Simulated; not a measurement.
# CuI: response to strain

CuI is deformed so: equal xx and yy strain of +3 %. What stress and forces result, by LAPW, PAW and all-electron datasets made for the crystal?

Program: an electronic-structure code. Level of theory: DFT PBE, scalar-relativistic. These are calculated values, not measurements.

## 1. The system as given

It takes space group P6_3mc (No. 186, hexagonal). The conventional cell has a = 4.310 Å, b = 4.310 Å, c = 7.090 Å, α = 90.00°, β = 90.00°, γ = 120.00°. Cu (site symmetry 3m) is surrounded by 4 I at 2.62 to 2.73 Å. Around I (site symmetry 3m) lie 4 Cu at 2.62 to 2.73 Å.

Coordinates:

```xyz
4
Lattice="4.3100 0.0000 0.0000 -2.1550 3.7326 0.0000 0.0000 0.0000 7.0900" Properties=species:S:1:pos:R:3 pbc="T T T"
Cu    0.0000    2.4884    0.0000
Cu    2.1550    1.2442    3.5450
I     0.0000    2.4884    2.7296
I     2.1550    1.2442    6.2747
```

Atoms are numbered in the order of the input: Cu1, Cu2, I3, I4.

## 2. The deformed structure

Space group P6_3mc before, P6_3mc after.

## 3. LAPW, all electrons

input.yaml reads:

```yaml
crystal:
  lattice:
    - [4.4393002273, 0.0, 0.0]
    - [-2.2196501137, 3.8445467718, 0.0]
    - [0.0, 0.0, 7.09]
  atoms:
    - { symbol: Cu, position: [0.3333333333, 0.6666666667, 0.0] }
    - { symbol: Cu, position: [0.6666666667, 0.3333333333, 0.5] }
    - { symbol: I, position: [0.3333333333, 0.6666666667, 0.385] }
    - { symbol: I, position: [0.6666666667, 0.3333333333, 0.885] }
kpoints:
  mp_grid: { grid: [11, 11, 6] }
  band_path:
    path:
      - [0.0, 0.0, 0.0]
      - [0.5, 0.0, 0.0]
      - [0.3333333333, 0.3333333333, 0.0]
      - [0.0, 0.0, 0.0]
      - [0.0, 0.0, 0.5]
      - [0.5, 0.0, 0.5]
      - [0.3333333333, 0.3333333333, 0.5]
      - [0.0, 0.0, 0.5]
      - [0.5, 0.0, 0.5]
    npoints: 5
scf:
  occupations: { method: fermi_dirac, width: 0.03 }
hamiltonian:
  xc: pbe
  pseudopotentials: { kind: all_electron, lapw: { basis_error: 0.001 } }
output:
  forces: true
  stress: true
  eigenvalues: true
```

The run is started by

```sh
$ dft run input.yaml --threads 1 --pin off --max-ram 4096MiB --backend cpu --events-out ev --progress --plain --runs-dir out
```

Standard output:

```text
LAPW: plane waves up to 8.355 Å⁻¹, error target 1.0e-3 eV per atom; small_component_spin mean_spin; Cu in spheres of 1.335 Å, 19 of its electrons in bands, Dirac shells []; I in spheres of 1.355 Å, 25 of its electrons in bands, Dirac shells []
Engine: dft
Pseudopotentials: kind: all_electron
Pseudopotential: Cu, LAPW, valence charge 19, Koelling and Harmon's equation, gaussian nucleus
Pseudopotential: I, LAPW, valence charge 25, Koelling and Harmon's equation, gaussian nucleus
Functional definition: PBE
  parameter kappa = 0.804
  parameter beta = 0.06672455060314922
  exchange = pbe_x(kappa = kappa, mu = beta*pi^2/3)
  correlation = pbe_c(beta = beta)
Crystal: 4 atoms, lattice volume = 121.006 Å³
Basis set: ecut = 265.9295354796486 eV, 1165 PW (Γ), exchange–correlation at level 2
Bands: 53, of which v1, the nominal top of the filled ones, is band 44 counted from 1 (43 counted from 0)
Symmetry: 12 space group operations
Space group: P63mc (ITA 186), of the structure as read, at distance tolerance 4.9e-5 Å
k-points: 64 of 726 (time reversal used)
Non-local potential: Cu, projectors of the file, none
Non-local potential: I, projectors of the file, none
Initial density: superposition of atomic densities (chi_scale 0.1, normalization cell, long waves kept (reshape's long-wave potential 0.00 eV rms))
Initial wavefunctions: plane waves of lowest kinetic energy (no species holds an atomic orbital)
Functional: x = pbe(κ = 0.804, μ = 0.2195149727645171), c = pbe(β = 0.06672455060314922)
iter 1 solved again at ethr=2.92e-4 eV; its pass at ethr=1.00e-1 eV (dr2=2.57e-1 eV) is discarded
SCF iter   1: F=—  HF=-477353.175107 eV  |F-HF|=—  |Δ(HF+E_count)|=         —  Δρ=1.43e-2  dr2=2.59e-1  ethr=2.92e-4  ⟨swp⟩=2.9  Hψ=22771  notcnv=0
preconditioner: auto → Resta (q_TF=auto, 2.587 Å⁻¹)  ε∞=6.7  [insulator: Δε(μ)=0.327 eV  Ē_g=8.484 eV  σ=0.030 eV  W_gap=0.99  n_scr=34 (ndim 8)  ℏωp=20.3 eV  f_vac=0.232  D(μ)=0.00/eV (n_scr^D=0)  ε∞_Penn≈6.7]
SCF iter   2: F=—  HF=-477353.632030 eV  |F-HF|=—  |Δ(HF+E_count)|=   4.57e-1  Δρ=9.41e-3  dr2=1.88e-1  ethr=2.92e-4  ⟨swp⟩=3.0  Hψ=11822  notcnv=0
SCF iter   3: F=—  HF=-477352.885050 eV  |F-HF|=—  |Δ(HF+E_count)|=   7.47e-1  Δρ=6.32e-3  dr2=5.98e-2  ethr=2.14e-4  ⟨swp⟩=3.0  Hψ=10947  notcnv=0
SCF iter   4: F=—  HF=-477352.831761 eV  |F-HF|=—  |Δ(HF+E_count)|=   5.33e-2  Δρ=2.64e-3  dr2=1.08e-2  ethr=6.80e-5  ⟨swp⟩=3.0  Hψ=10791  notcnv=0
iter 5 solved again at ethr=9.45e-7 eV; its pass at ethr=1.23e-5 eV (dr2=8.32e-4 eV) is discarded
SCF iter   5: F=—  HF=-477352.828052 eV  |F-HF|=—  |Δ(HF+E_count)|=         —  Δρ=5.53e-4  dr2=8.31e-4  ethr=9.45e-7  ⟨swp⟩=2.0  Hψ=16697  notcnv=0
the basis was enlarged: its passes take 236.6 KiB over the memory plan, 1 of 1 planned eigensolver slots
SCF iter   6: F=—  HF=-477352.828987 eV  |F-HF|=—  |Δ(HF+E_count)|=   9.35e-4  Δρ=2.55e-4  dr2=1.87e-4  ethr=9.44e-7  ⟨swp⟩=3.0  Hψ=10446  notcnv=0
SCF iter   7: F=—  HF=-477352.828994 eV  |F-HF|=—  |Δ(HF+E_count)|=   6.45e-6  Δρ=1.64e-4  dr2=7.12e-5  ethr=2.13e-7  ⟨swp⟩=3.0  Hψ=9866  notcnv=0
SCF iter   8: F=—  HF=-477352.829087 eV  |F-HF|=—  |Δ(HF+E_count)|=   9.37e-5  Δρ=2.94e-5  dr2=1.93e-6  ethr=8.09e-8  ⟨swp⟩=3.0  Hψ=10771  notcnv=0
SCF iter   9: F=—  HF=-477352.829092 eV  |F-HF|=—  |Δ(HF+E_count)|=   4.75e-6  Δρ=1.32e-5  dr2=2.66e-7  ethr=2.19e-9  ⟨swp⟩=3.0  Hψ=10757  notcnv=0
SCF iter  10: F=—  HF=-477352.829093 eV  |F-HF|=—  |Δ(HF+E_count)|=   7.28e-7  Δρ=4.61e-6  dr2=4.12e-8  ethr=3.02e-10  ⟨swp⟩=3.0  Hψ=10760  notcnv=0
SCF iter  11: F=-477352.829093 eV  HF=-477352.829093 eV  |F-HF|=1.51e-9  |Δ(HF+E_count)|=   5.72e-8  Δρ=1.09e-6  dr2=2.80e-9  ethr=4.68e-11  ⟨swp⟩=3.0  Hψ=10847  notcnv=0
SCF 1 converged in 11 iterations: F = -477352.829093 eV  dr2 = 2.80e-9
NSCF: frozen V_eff on 41 k-points
SCF converged after 11 iterations
Free energy (F): -477352.829093 eV
Harris-Foulkes:  -477352.829093 eV  (|F-HF|=1.51e-9)
Internal energy: -477352.829093 eV  (E = F + TS)
E sigma→0 (E₀):  -477352.829093 eV
Fermi energy:    8.568528 eV
--- Per-component energies (eV) ---
  E_band       = -3769.674723
  E_kinetic    = 501498.107840
  E_xc         = -13562.646424
  E_electrostatic = -965288.290510  (all electrons and nuclei)
  E_smearing   = -0.000000  (= −TS)
  E_closure    = 0.000000  (closes the sum)
  E_atoms      = -477341.821958  (free atoms, spherical and without spin; not in F)
  Σ components = -477352.829093   (vs F -477352.829093, Δ=0.00e0)
  Basis errors (estimates in eV, not in F): energy 4.4e-4 per atom: plane waves 4.0e-4 (2.3e-4 summed), levels above the bands 2.2e-106, relativity 6.6e-8, radial functions 4.1e-5, core shells 4.5e-9; eigenvalues (radial functions only) 8.5e-7; not estimated: angular momenta, meshes, grids; target (lapw.basis_error) 1.0e-3; muffin-tin radii Cu 1.335 Å, I 1.355 Å
--- Forces (eV/Å), atoms counted from 1 ---
  atom   1  Cu    -0.00000000     0.00000000     0.06752613
  atom   2  Cu     0.00000000    -0.00000000     0.06752613
  atom   3  I     -0.00000000     0.00000000    -0.06752652
  atom   4  I      0.00000000    -0.00000000    -0.06752652
  max |Σ_I F_I| component: 7.90e-7 eV/Å
--- Stress (GPa, compression-positive) ---
       -2.609509       0.000000       0.000000
        0.000000      -2.609509      -0.000000
        0.000000      -0.000000      -1.754029
  P = ⅓ Tr σ = -2.3243 GPa (-23.243 kbar)
--- Band table (eV; the first three rows and the last of 64) ---
  k-point 0: bands = ["-167.7095", "-167.7095", "-114.7026", "-114.7026", "-114.7026", "-114.7026", "-114.6942", "-114.6942", "-103.1207", "-103.1207", "-60.5423", "-60.5423", "-60.5423", "-60.5423", "-60.5316", "-60.5316", "-37.4926", "-37.4926", "-37.4926", "-37.4926", "-37.4838", "-37.4838", "-37.4835", "-37.4835", "-37.4835", "-37.4835", "-5.5633", "-5.0953", "3.0247", "4.6565", "4.6565", "4.7309", "4.7309", "4.8982", "6.4762", "6.4762", "6.5773", "6.5773", "6.6219", "7.5068", "7.5068", "7.9701", "8.0599", "8.0599", "9.0297", "9.7867", "12.9008", "12.9008", "13.3833", "13.9682", "13.9682", "15.6691", "15.9899"]
  k-point 1: bands = ["-167.7095", "-167.7095", "-114.7026", "-114.7026", "-114.7026", "-114.7026", "-114.6942", "-114.6942", "-103.1207", "-103.1207", "-60.5423", "-60.5423", "-60.5423", "-60.5423", "-60.5316", "-60.5316", "-37.4926", "-37.4926", "-37.4926", "-37.4926", "-37.4838", "-37.4838", "-37.4835", "-37.4835", "-37.4835", "-37.4835", "-5.5348", "-5.1300", "3.1326", "4.6604", "4.6604", "4.7247", "4.7247", "4.7467", "6.4854", "6.4854", "6.5736", "6.5736", "6.6746", "7.5386", "7.5386", "7.6999", "8.0178", "8.0178", "9.4272", "9.8398", "12.9321", "12.9321", "13.1383", "13.8360", "13.8360", "15.2054", "16.0413"]
  k-point 2: bands = ["-167.7095", "-167.7095", "-114.7026", "-114.7026", "-114.7026", "-114.7026", "-114.6942", "-114.6942", "-103.1207", "-103.1207", "-60.5423", "-60.5423", "-60.5423", "-60.5423", "-60.5316", "-60.5316", "-37.4926", "-37.4926", "-37.4926", "-37.4926", "-37.4837", "-37.4837", "-37.4836", "-37.4836", "-37.4835", "-37.4835", "-5.4552", "-5.2220", "3.4356", "4.3576", "4.6718", "4.6718", "4.7089", "4.7089", "6.5091", "6.5091", "6.5606", "6.5606", "6.8227", "7.3338", "7.6296", "7.6296", "7.9064", "7.9064", "9.9774", "9.9843", "12.9170", "13.0429", "13.0429", "13.5453", "13.5453", "14.2578", "16.2724"]
  k-point 63: bands = ["-167.7095", "-167.7095", "-114.7026", "-114.7026", "-114.7026", "-114.7026", "-114.6942", "-114.6942", "-103.1207", "-103.1207", "-60.5423", "-60.5423", "-60.5423", "-60.5423", "-60.5316", "-60.5316", "-37.4925", "-37.4925", "-37.4925", "-37.4925", "-37.4838", "-37.4838", "-37.4837", "-37.4837", "-37.4833", "-37.4833", "-5.0126", "-5.0126", "3.0972", "3.0972", "4.0782", "4.0782", "4.8630", "4.8630", "6.4418", "6.4418", "6.5785", "6.5785", "6.6837", "6.6837", "6.8057", "6.8057", "7.2206", "7.2206", "11.3214", "11.3214", "13.1337", "13.1337", "13.5912", "13.5912", "15.3917", "15.3917", "16.2459"]
```

Run time: 4.3 min. Hardware: 1 thread of Arm Neoverse V1, shared host; peak memory 0.74 GiB.

Read from it: pressure -2.32 GPa; gap 0.97 eV, direct at Γ; largest force 0.068 eV/Å.

## 4. Frozen-core PAW

input.yaml reads:

```yaml
crystal:
  lattice:
    - [4.4393002273, 0.0, 0.0]
    - [-2.2196501137, 3.8445467718, 0.0]
    - [0.0, 0.0, 7.09]
  atoms:
    - { symbol: Cu, position: [0.3333333333, 0.6666666667, 0.0] }
    - { symbol: Cu, position: [0.6666666667, 0.3333333333, 0.5] }
    - { symbol: I, position: [0.3333333333, 0.6666666667, 0.385] }
    - { symbol: I, position: [0.6666666667, 0.3333333333, 0.885] }
kpoints:
  mp_grid: { grid: [11, 11, 6] }
scf:
  occupations: { method: fermi_dirac, width: 0.03 }
hamiltonian:
  xc: pbe
  pseudopotentials: { kind: paw }
output:
  forces: true
  stress: true
  eigenvalues: true
  efg: { contact_densities: true }
```

The run is started by

```sh
$ dft run input.yaml --threads 1 --pin off --max-ram 4096MiB --backend cpu --events-out ev --progress --plain --runs-dir out
```

Standard output:

```text
I: output.efg is read without spin–orbit coupling, which moves field gradients at and beside such atoms by some per cent and up to a factor of two; PAW files take it under magnetization.noncollinear and magnetization.spin_orbit
[... 1 set-up line as earlier in the session ...]
Pseudopotentials: kind: paw
Pseudopotential: Cu, paw, valence charge 19, recommended cutoff 420 eV (normal)
Pseudopotential: I, paw, valence charge 17, recommended cutoff 420 eV (normal)
[... 5 set-up lines as earlier in the session ...]
Crystal: 4 atoms, lattice volume = 121.006 Å³
Basis set: ecut = 420 eV, 2333 PW (Γ), exchange–correlation on 60×60×96 points (8 copies of the dense FFT grid, shifted against one another)
Bands: 44, of which v1, the nominal top of the filled ones, is band 36 counted from 1 (35 counted from 0)
[... 2 set-up lines as earlier in the session ...]
k-points: 64 of 726 (time reversal used)
Non-local potential: Cu, projectors of the file, l = 0: 3, l = 1: 2, l = 2: 3, l = 3: 1
Non-local potential: I, projectors of the file, l = 0: 2, l = 1: 2, l = 2: 2, l = 3: 2
PAW form: soft (Blöchl's): semilocal exchange-correlation on the pseudo side does not see the compensation charge
PAW one-centre angular grid: Cu, 590 points (default); XC on 64 Gauss nodes
PAW one-centre angular grid: I, 590 points (default); XC on 64 Gauss nodes
Initial density: superposition of atomic densities (neutral atoms: chi_scale 0, normalization atom), corrected by the library's trained network
Initial wavefunctions: pseudopotential atomic-orbital guess
[... 1 set-up line as earlier in the session ...]
SCF iter   1: F=—  HF=-28276.641617 eV  |F-HF|=—  |Δ(HF+E_count)|=         —  Δρ=1.16e-3  dr2=1.38e-3  ethr=1.77e-3  ⟨swp⟩=8.0  Hψ=12568  notcnv=0  defer=26
preconditioner: auto → Resta (q_TF=auto, 2.502 Å⁻¹)  ε∞=6.6  [insulator: Δε(μ)=0.978 eV  Ē_g=8.574 eV  σ=0.030 eV  W_gap=1.00  n_scr=34 (ndim 8)  ℏωp=20.3 eV  f_vac=0.203  D(μ)=0.00/eV (n_scr^D=0)  ε∞_Penn≈6.6]
SCF iter   2: F=—  HF=-28276.642309 eV  |F-HF|=—  |Δ(HF+E_count)|=   6.93e-4  Δρ=1.18e-3  dr2=1.08e-3  ethr=1.92e-6  ⟨swp⟩=2.5  Hψ=5389  notcnv=0  defer=128
SCF iter   3: F=—  HF=-28276.642092 eV  |F-HF|=—  |Δ(HF+E_count)|=   2.18e-4  Δρ=3.51e-4  dr2=2.79e-4  ethr=1.49e-6  ⟨swp⟩=2.0  Hψ=3427  notcnv=0  defer=72
automatic band count: iteration 3 solves 43 bands in place of 44: the levels show a gap, and the empty bands left out lie too high to hold charge; the band table lists the bands solved (type scf.n_extra_bands for more)
SCF iter   4: F=—  HF=-28276.642098 eV  |F-HF|=—  |Δ(HF+E_count)|=   6.49e-6  Δρ=1.13e-4  dr2=1.99e-5  ethr=3.88e-7  ⟨swp⟩=2.0  Hψ=3796  notcnv=0  defer=72
SCF iter   5: F=—  HF=-28276.642120 eV  |F-HF|=—  |Δ(HF+E_count)|=   2.17e-5  Δρ=5.33e-5  dr2=5.87e-6  ethr=2.76e-8  ⟨swp⟩=2.5  Hψ=4326  notcnv=0  defer=72
SCF iter   6: F=—  HF=-28276.642126 eV  |F-HF|=—  |Δ(HF+E_count)|=   6.55e-6  Δρ=2.66e-5  dr2=1.02e-6  ethr=8.15e-9  ⟨swp⟩=2.0  Hψ=3796  notcnv=0  defer=72
SCF iter   7: F=—  HF=-28276.642127 eV  |F-HF|=—  |Δ(HF+E_count)|=   1.13e-6  Δρ=1.39e-5  dr2=1.67e-7  ethr=1.41e-9  ⟨swp⟩=2.0  Hψ=3805  notcnv=0  defer=72
SCF iter   8: F=-28276.642128 eV  HF=-28276.642128 eV  |F-HF|=1.34e-8  |Δ(HF+E_count)|=   1.40e-7  Δρ=1.76e-6  dr2=5.70e-9  ethr=1.39e-10  ⟨swp⟩=9.9  Hψ=12032  notcnv=0
SCF 1 converged in 8 iterations: F = -28276.642128 eV  dr2 = 5.70e-9
SCF converged after 8 iterations
Free energy (F): -28276.642128 eV
Harris-Foulkes:  -28276.642128 eV  (|F-HF|=1.34e-8)
Internal energy: -28276.642128 eV  (E = F + TS)
E sigma→0 (E₀):  -28276.642128 eV
Fermi energy:    7.521052 eV
--- Per-component energies (eV) ---
  E_band       = -1797.827614
  E_kinetic    = 976.595331
  E_local      = -15661.218949  (includes V_loc(G=0)·N_el)
  E_nonlocal   = 630.428067
  E_hartree    = 7263.504753
  E_xc         = -428.677757
  E_vxc        = -479.583224  (∫ρ·V_xc dr)
  E_paw        = -12987.704937  (= ΣΔE_a)
  E_vpaw       = -1791.063415  (= ΣTr[D̂ρ^β])
  E_aug_tail   = 0.000521  (compensation charges beyond the density's cutoff)
  E_ewald      = -8069.569157
  E_smearing   = -0.000000  (= −TS)
  E_closure    = -0.000000  (closes the sum)
  Σ components = -28276.642128   (vs F -28276.642128, Δ=0.00e0)
--- Forces (eV/Å), atoms counted from 1 ---
  atom   1  Cu     0.00000000    -0.00000000     0.06739899
  atom   2  Cu    -0.00000000     0.00000000     0.06739899
  atom   3  I      0.00000000    -0.00000000    -0.06739752
  atom   4  I     -0.00000000     0.00000000    -0.06739752
  max |Σ_I F_I| component: 2.93e-6 eV/Å
--- Stress (GPa, compression-positive) ---
       -2.618334      -0.000000       0.000000
       -0.000000      -2.618334       0.000000
        0.000000      -0.000000      -1.760709
  P = ⅓ Tr σ = -2.3325 GPa (-23.325 kbar)
--- PAW observables at the nuclei: V_zz in 10²¹ V/m², potentials from the cell's mean, atoms counted from 1 ---
  atom   1  Cu V_zz =    +0.154510   η = 0.0000   by run symmetry: allowed
            electrostatic potential = -3754.442925 V   contact ρ = 147541.155094 e/Å³
  atom   2  Cu V_zz =    +0.154510   η = 0.0000   by run symmetry: allowed
            electrostatic potential = -3754.442925 V   contact ρ = 147541.155094 e/Å³
  atom   3  I  V_zz =    -3.761910   η = 0.0000   by run symmetry: allowed
            electrostatic potential = -8886.682671 V   contact ρ = 1603923.554580 e/Å³
  atom   4  I  V_zz =    -3.761910   η = 0.0000   by run symmetry: allowed
            electrostatic potential = -8886.682671 V   contact ρ = 1603923.554580 e/Å³
--- Band table (eV; the first three rows and the last of 64) ---
  k-point 0: bands = ["-104.1682", "-104.1681", "-61.5895", "-61.5895", "-61.5895", "-61.5895", "-61.5777", "-61.5777", "-38.5392", "-38.5392", "-38.5392", "-38.5392", "-38.5296", "-38.5296", "-38.5293", "-38.5293", "-38.5289", "-38.5288", "-6.6098", "-6.1413", "1.9768", "3.6086", "3.6086", "3.6833", "3.6833", "3.8510", "5.4283", "5.4283", "5.5295", "5.5295", "5.5742", "6.4589", "6.4589", "6.9231", "7.0124", "7.0124", "7.9823", "8.7389", "11.8521", "11.8521", "12.3347", "12.9197", "12.9197"]
  k-point 1: bands = ["-104.1682", "-104.1681", "-61.5895", "-61.5895", "-61.5895", "-61.5895", "-61.5777", "-61.5777", "-38.5392", "-38.5392", "-38.5392", "-38.5392", "-38.5296", "-38.5296", "-38.5293", "-38.5293", "-38.5289", "-38.5288", "-6.5813", "-6.1760", "2.0848", "3.6125", "3.6125", "3.6771", "3.6771", "3.6995", "5.4375", "5.4375", "5.5257", "5.5257", "5.6270", "6.4907", "6.4907", "6.6528", "6.9702", "6.9702", "8.3797", "8.7920", "11.8835", "11.8835", "12.0899", "12.7876", "12.7876"]
  k-point 2: bands = ["-104.1682", "-104.1682", "-61.5895", "-61.5895", "-61.5895", "-61.5895", "-61.5777", "-61.5777", "-38.5392", "-38.5392", "-38.5392", "-38.5392", "-38.5296", "-38.5296", "-38.5294", "-38.5294", "-38.5289", "-38.5288", "-6.5016", "-6.2681", "2.3880", "3.3104", "3.6240", "3.6240", "3.6612", "3.6612", "5.4611", "5.4611", "5.5127", "5.5127", "5.7750", "6.2864", "6.5817", "6.5817", "6.8587", "6.8587", "8.9297", "8.9364", "11.8691", "11.9945", "11.9945", "12.4970", "12.4970"]
  k-point 63: bands = ["-104.1682", "-104.1682", "-61.5895", "-61.5895", "-61.5895", "-61.5895", "-61.5777", "-61.5777", "-38.5391", "-38.5391", "-38.5390", "-38.5390", "-38.5296", "-38.5296", "-38.5295", "-38.5295", "-38.5286", "-38.5286", "-6.0584", "-6.0584", "2.0492", "2.0492", "3.0303", "3.0303", "3.8154", "3.8154", "5.3933", "5.3933", "5.5307", "5.5307", "5.6356", "5.6356", "5.7579", "5.7579", "6.1729", "6.1729", "10.2735", "10.2735", "12.0864", "12.0864", "12.5439", "12.5439", "14.3435"]
```

Run time: 35 s. Hardware: 1 thread of Arm Neoverse V1, shared host; peak memory 0.51 GiB.

Result: pressure -2.33 GPa; gap on the k mesh 0.97 eV; largest force 0.067 eV/Å; Vzz Cu1 0.15 (η = 0.00), I3 -3.76 (η = 0.00) (10²¹ V/m²).

(Part 1 of 2 ends here.)
